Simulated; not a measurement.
# CHGeO+ (triplet): correlated methods under varied settings

What do other methods and options give for CHGeO+ (triplet) at this geometry, and how long do they take?

Program: an electronic-structure code, Gaussian basis. Level of theory: the settings change from run to run. These are calculated values, not measurements.

22 further runs of the same task are left out: 8 that didn't finish, 14 set aside as unsound or not needed. Runs told in other sessions of the task aren't counted.

## 1. The system

The geometry is a PBE0/def2-TZVP stationary point (not a proven minimum) of the parent state, kept for this charge and spin. No spin-orbit coupling is included. The filled d shell of Ge may be among the frozen orbitals whatever the setting's name suggests.

4 atoms, charge 1, spin multiplicity 3.

Atoms are counted from 1 here; the program's logs count them from 0.

Bond lengths: C1–O2 1.126 Å, Ge3–H4 1.600 Å.

## 2. NEVPT4(SD)(4,3)/STO-3G

in.yaml

```yaml
crystal:
  periodic: [false, false, false]
  atoms:
    - {symbol: C, position_ang: [0.000000, -0.012354, 2.913288]}
    - {symbol: O, position_ang: [0.000000, 0.034705, 1.788286]}
    - {symbol: Ge, position_ang: [0.000000, -0.027169, -0.866924]}
    - {symbol: H, position_ang: [0.000000, 1.554329, -0.623801]}
basis:
  gaussian: {orbitals: STO-3G}
total_charge: 1
magnetization: {spin_polarized: false, initial_magnetization: 2}
hamiltonian: {pseudopotentials: {relativity: none}}
correlation: {method: fic_nevpt4_sd, electrons: all, active_space: {window: {electrons: 4, orbitals: 3}}}
```

On the command line:

```console
> dft run in.yaml --threads 1 --pin off --events-out ev --progress --plain --max-ram 2393MiB
```

Output:

```text
Functional definition: HF
  name "HF"
  cite "Fock, Z. Phys. 61, 126 (1930) doi:10.1007/BF01340294"
  parent pbe
  exchange = exact_x
  correlation = 0
327 factors; integrals over basis functions are off by at most 3.0e-5 eV
mean field evaluation 1: about -58851.9248 eV, gradient 2.3e1 eV
mean field evaluation 2: about -58851.9857 eV, gradient 2.3e1 eV
mean field evaluation 4: about -58864.0757 eV, gradient 1.1e1 eV
mean field evaluation 8: about -58864.6989 eV, gradient 1.7e-1 eV
mean field evaluation 16: about -58864.0377 eV, gradient 1.7e-2 eV
mean field evaluation 32: about -58864.6945 eV, gradient 2.4e-1 eV
mean field evaluation 64: about -58864.0402 eV, gradient 3.3e-1 eV
mean field evaluation 96: about -58861.1175 eV, gradient 4.4e-4 eV
mean field -58864.69483251 eV, -2163.2376351716 hartree, gradient 8.9e-7 eV, S^2 2.000000; 8 other end points of the search recorded, 0 dependent functions left out
reference -58864.69483251 eV, -2163.2376351716 hartree; 24, 22 occupied and 5, 7 virtual orbitals, 327 factors
state -58864.69483251 eV, -2163.2376351716 hartree
state -58864.69483251 eV, -2163.2376351716 hartree; corrected -58868.92017985 eV, -2163.3929138221 hartree
state -58861.11754953 eV, -2163.1061724467 hartree
state -58861.11754953 eV, -2163.1061724467 hartree; corrected -58865.01203524 eV, -2163.2492921569 hartree
state -58864.69483251 eV, -2163.2376351716 hartree; corrected -58868.92017985 eV, -2163.3929138221 hartree
WARN: 1 active orbitals are nearly empty or full. The corrections depend on them more than the energy does, and are more stable in an active space without them
Total energy: -58868.92017985 eV, -2163.3929138221 hartree
```

Run time: 3.5 s. Hardware: 1 thread of Arm Neoverse N1, shared host.

From the report: 4 determinants; active occupations 2.00, 1.00, 1.00. The report marks this result as in doubt.

## 3. HF (UHF)/STO-3G

in.yaml, as its differences from that of step 2:

```diff
@@ -10,4 +10,4 @@
 total_charge: 1
-magnetization: {spin_polarized: false, initial_magnetization: 2}
-hamiltonian: {pseudopotentials: {relativity: none}}
-correlation: {method: fic_nevpt4_sd, electrons: all, active_space: {window: {electrons: 4, orbitals: 3}}}
+magnetization: {spin_polarized: true, initial_magnetization: 2}
+hamiltonian: {xc: hf}
+output: {orbitals: {seedname: orbitals}}
```

Same command.

Output:

```text
Functional definition: HF
  name "HF"
  cite "Fock, Z. Phys. 61, 126 (1930) doi:10.1007/BF01340294"
  parent pbe
  exchange = exact_x
  correlation = 0
327 factors; integrals over basis functions are off by at most 3.0e-5 eV
mean field evaluation 1: about -58850.6560 eV, gradient 1.6e1 eV
mean field evaluation 2: about -58850.7219 eV, gradient 1.6e1 eV
mean field evaluation 4: about -58854.9077 eV, gradient 2.0e1 eV
mean field evaluation 8: about -58864.6926 eV, gradient 1.3e0 eV
mean field evaluation 16: about -58864.7420 eV, gradient 1.3e-4 eV
mean field evaluation 32: about -58864.0852 eV, gradient 1.9e-1 eV
mean field evaluation 64: about -58859.7392 eV, gradient 9.8e0 eV
mean field evaluation 96: about -58864.6747 eV, gradient 1.3e0 eV
mean field -58864.74203536 eV, -2163.2393698441 hartree, gradient 1.9e-5 eV, S^2 2.009466; 2 other end points of the search recorded, 0 dependent functions left out
reference -58864.74203536 eV, -2163.2393698441 hartree; 24, 22 occupied and 5, 7 virtual orbitals, 327 factors
Total energy: -58864.74203536 eV, -2163.2393698441 hartree
```

It took 1 s on 1 thread of Arm Neoverse N1, shared host.

From the report: ⟨S²⟩ of the determinant 2.009 (pure triplet: 2.00).

## 4. MP2 on UHF/cc-pVDZ

in.yaml, as its differences from that of step 3:

```diff
@@ -8,6 +8,6 @@
 basis:
-  gaussian: {orbitals: STO-3G}
+  gaussian: {orbitals: cc-pVDZ}
 total_charge: 1
 magnetization: {spin_polarized: true, initial_magnetization: 2}
-hamiltonian: {xc: hf}
-output: {orbitals: {seedname: orbitals}}
+hamiltonian: {pseudopotentials: {relativity: none}}
+correlation: {method: mp2, electrons: outside_noble_gas}
```

Launched as before.

Output, cut to the lines that bear on the results:

```text
Functional definition: HF
  name "HF"
  cite "Fock, Z. Phys. 61, 126 (1930) doi:10.1007/BF01340294"
  parent pbe
[...]
636 factors; integrals over basis functions are off by at most 1.2e-3 eV
[...]
mean field -59546.62950816 eV, -2188.2982722698 hartree, gradient 3.6e-6 eV, S^2 2.023799; 7 other end points of the search recorded, 0 dependent functions left out
16 core orbitals not correlated: weight in the atoms' cores, before any rotation towards them, 1.000 or more for the frozen orbitals, at most 0.000 for the correlated occupied ones
reference -59546.62950816 eV, -2188.2982722698 hartree; 8, 6 occupied and 36, 38 virtual orbitals, 636 factors
second order -8.75267805 eV of doubles, -0.00000000 eV of singles
Total energy: -59555.38218621 eV, -2188.6199272553 hartree
```

Run time: 7 s. Hardware: 1 thread of Arm Neoverse N1, shared host.

From the report: ⟨S²⟩ of the determinant 2.024 (pure triplet: 2.00).

## 5. MP2 on ROHF/cc-pVDZ

in.yaml, as its differences from that of step 4:

```diff
@@ -10,4 +10,5 @@
 total_charge: 1
-magnetization: {spin_polarized: true, initial_magnetization: 2}
-hamiltonian: {pseudopotentials: {relativity: none}}
+magnetization: {spin_polarized: false, initial_magnetization: 2}
+hamiltonian: {pseudopotentials: {relativity: scalar}}
 correlation: {method: mp2, electrons: outside_noble_gas}
+scf: {lower_state_search: full}
```

The command is unchanged.

Output, cut to the lines that bear on the results:

```text
Functional definition: HF
  name "HF"
  cite "Fock, Z. Phys. 61, 126 (1930) doi:10.1007/BF01340294"
  parent pbe
[...]
636 factors; integrals over basis functions are off by at most 1.2e-3 eV
[...]
mean field -60013.88913478 eV, -2205.4697468281 hartree, gradient 8.4e-7 eV, S^2 2.000000; 13 other end points of the search recorded, 0 dependent functions left out
[...]
16 core orbitals not correlated: weight in the atoms' cores, before any rotation towards them, 1.000 or more for the frozen orbitals, at most 0.000 for the correlated occupied ones
reference -60013.88913478 eV, -2205.4697468281 hartree; 8, 6 occupied and 36, 38 virtual orbitals, 636 factors
second order -8.84038575 eV of doubles, -0.08247699 eV of singles
Total energy: -60022.81199752 eV, -2205.7976559855 hartree
Relativity: scalar
```

Run time: 15 s. Hardware: 1 thread of Arm Neoverse N1, shared host.

## 6. BCCD(T) on ROHF/STO-3G

in.yaml, as its differences from that of step 5:

```diff
@@ -8,7 +8,5 @@
 basis:
-  gaussian: {orbitals: cc-pVDZ}
+  gaussian: {orbitals: STO-3G, fitting: {mean_field: def2-universal-jkfit}}
 total_charge: 1
 magnetization: {spin_polarized: false, initial_magnetization: 2}
-hamiltonian: {pseudopotentials: {relativity: scalar}}
-correlation: {method: mp2, electrons: outside_noble_gas}
-scf: {lower_state_search: full}
+correlation: {method: bccd_t, electrons: valence}
```

Same command.

Output, cut to the lines that bear on the results:

```text
Functional definition: HF
  name "HF"
  cite "Fock, Z. Phys. 61, 126 (1930) doi:10.1007/BF01340294"
  parent pbe
[...]
436 factors; integrals over basis functions are off by at most 1.6e-2 eV
[...]
mean field -58864.71349369 eV, -2163.2383209573 hartree, gradient 2.1e-6 eV, S^2 2.000000; 8 other end points of the search recorded, 0 dependent functions left out
[...]
determinant -58864.71349369 eV, -2163.2383209573 hartree, with singles and doubles -58868.89287944 eV, -2163.3919105507 hartree
determinant -58864.05607751 eV, -2163.2141613581 hartree, with singles and doubles -58868.26017114 eV, -2163.3686589494 hartree
determinant -58861.13599134 eV, -2163.1068501709 hartree, with singles and doubles -58865.12151090 eV, -2163.2533153132 hartree
11 core orbitals not correlated: weight in the atoms' cores, before any rotation towards them, 1.000 or more for the frozen orbitals, at most 0.000 for the correlated occupied ones
reference -58864.71349369 eV, -2163.2383209573 hartree; 13, 11 occupied and 5, 7 virtual orbitals, 436 factors
second order -3.75152777 eV of doubles, -0.01671025 eV of singles
cycle   1  -4.15483008 eV  change    2.5e-2 eV  update   2.6e-2
[...]
cycle   9  -4.13496662 eV  change   -1.4e-5 eV  update   9.6e-6
perturbative correction -0.26131906 eV, -0.0096032982 hartree
Total energy: -58869.10977937 eV, -2163.3998814760 hartree
```

Wall time 6 s (1 thread of Arm Neoverse N1, shared host).

From the report: correlation -4.3963 eV; largest double amplitude 0.10.

## 7. BCCD/cc-pVDZ

in.yaml

```yaml
crystal:
  periodic: [false, false, false]
  atoms:
    - {symbol: C, position_ang: [0.000000, -0.012354, 2.913288]}
    - {symbol: O, position_ang: [0.000000, 0.034705, 1.788286]}
    - {symbol: Ge, position_ang: [0.000000, -0.027169, -0.866924]}
    - {symbol: H, position_ang: [0.000000, 1.554329, -0.623801]}
basis:
  gaussian: {orbitals: cc-pVDZ, fitting: {mean_field: def2-universal-jkfit}}
total_charge: 1
magnetization: {spin_polarized: true, initial_magnetization: 2}
hamiltonian: {xc: {name: PBE}, pseudopotentials: {relativity: none}}
correlation: {method: bccd, electrons: outside_noble_gas}
accuracy: high
```

Same command.

Output, cut to the lines that bear on the results:

```text
Functional definition: PBE
  name "PBE"
  cite "Perdew, Burke & Ernzerhof, Phys. Rev. Lett. 77, 3865 (1996) doi:10.1103/PhysRevLett.77.3865"
  parent pbe
[...]
436 factors; integrals over basis functions are off by at most 4.3e-1 eV
[...]
mean field -59593.54975161 eV, -2190.0225594129 hartree, gradient 4.3e-8 eV, S^2 2.004551; 7 other end points of the search recorded, 0 dependent functions left out
16 core orbitals not correlated: weight in the atoms' cores, before any rotation towards them, 0.999 or more for the frozen orbitals, at most 0.000 for the correlated occupied ones
reference -59545.48632011 eV, -2188.2562608837 hartree; 8, 6 occupied and 36, 38 virtual orbitals, 436 factors
second order -9.53796324 eV of doubles, -0.61872289 eV of singles
cycle   1  -9.67300804 eV  change    4.7e-1 eV  update   1.3e-1
[...]
cycle  26  -10.26205231 eV  change   -1.3e-9 eV  update   1.4e-9
Total energy: -59555.74837242 eV, -2188.6333843501 hartree
```

Run time: 30 s. Hardware: 1 thread of Arm Neoverse N1, shared host.

From the report: ⟨S²⟩ of the determinant 2.005 (pure triplet: 2.00); correlation -10.2621 eV; largest double amplitude 0.09.

## 8. The runs in one table

 † marks a result that the program doubts.

```csv
level,correlated,functions,energy (eV),time
"NEVPT4(SD)(4,3)/STO-3G †",all,29,-58868.9202,3.5 s
HF (UHF)/STO-3G,,29,-58864.7420,1 s
MP2 on UHF/cc-pVDZ,outside noble gas,60,-59555.3822,7 s
MP2 on ROHF/cc-pVDZ (relativity set),outside noble gas,60,-60022.8120,15 s
BCCD(T) on ROHF/STO-3G,valence,29,-58869.1098,6 s
BCCD/cc-pVDZ (on PBE orbitals),outside noble gas,60,-59555.7484,30 s
```

## 9. What came out

| quantity | value |
| --- | --- |
| runs | 6 |
| quickest | HF (UHF)/STO-3G, 1 s |
| slowest | BCCD/cc-pVDZ (on PBE orbitals), 30 s |

What this shows: Total energies in different bases, with other cores or another treatment of relativity can't be set against each other. «valence» and «outside noble gas» are the program's key words; the logs give how many orbitals each freezes, and for Ga to Kr the 3d shell needn't follow the word's plain sense. BCCD/cc-pVDZ (on PBE orbitals) took 29 times as long as HF (UHF)/STO-3G; the jobs differ in more than the method.
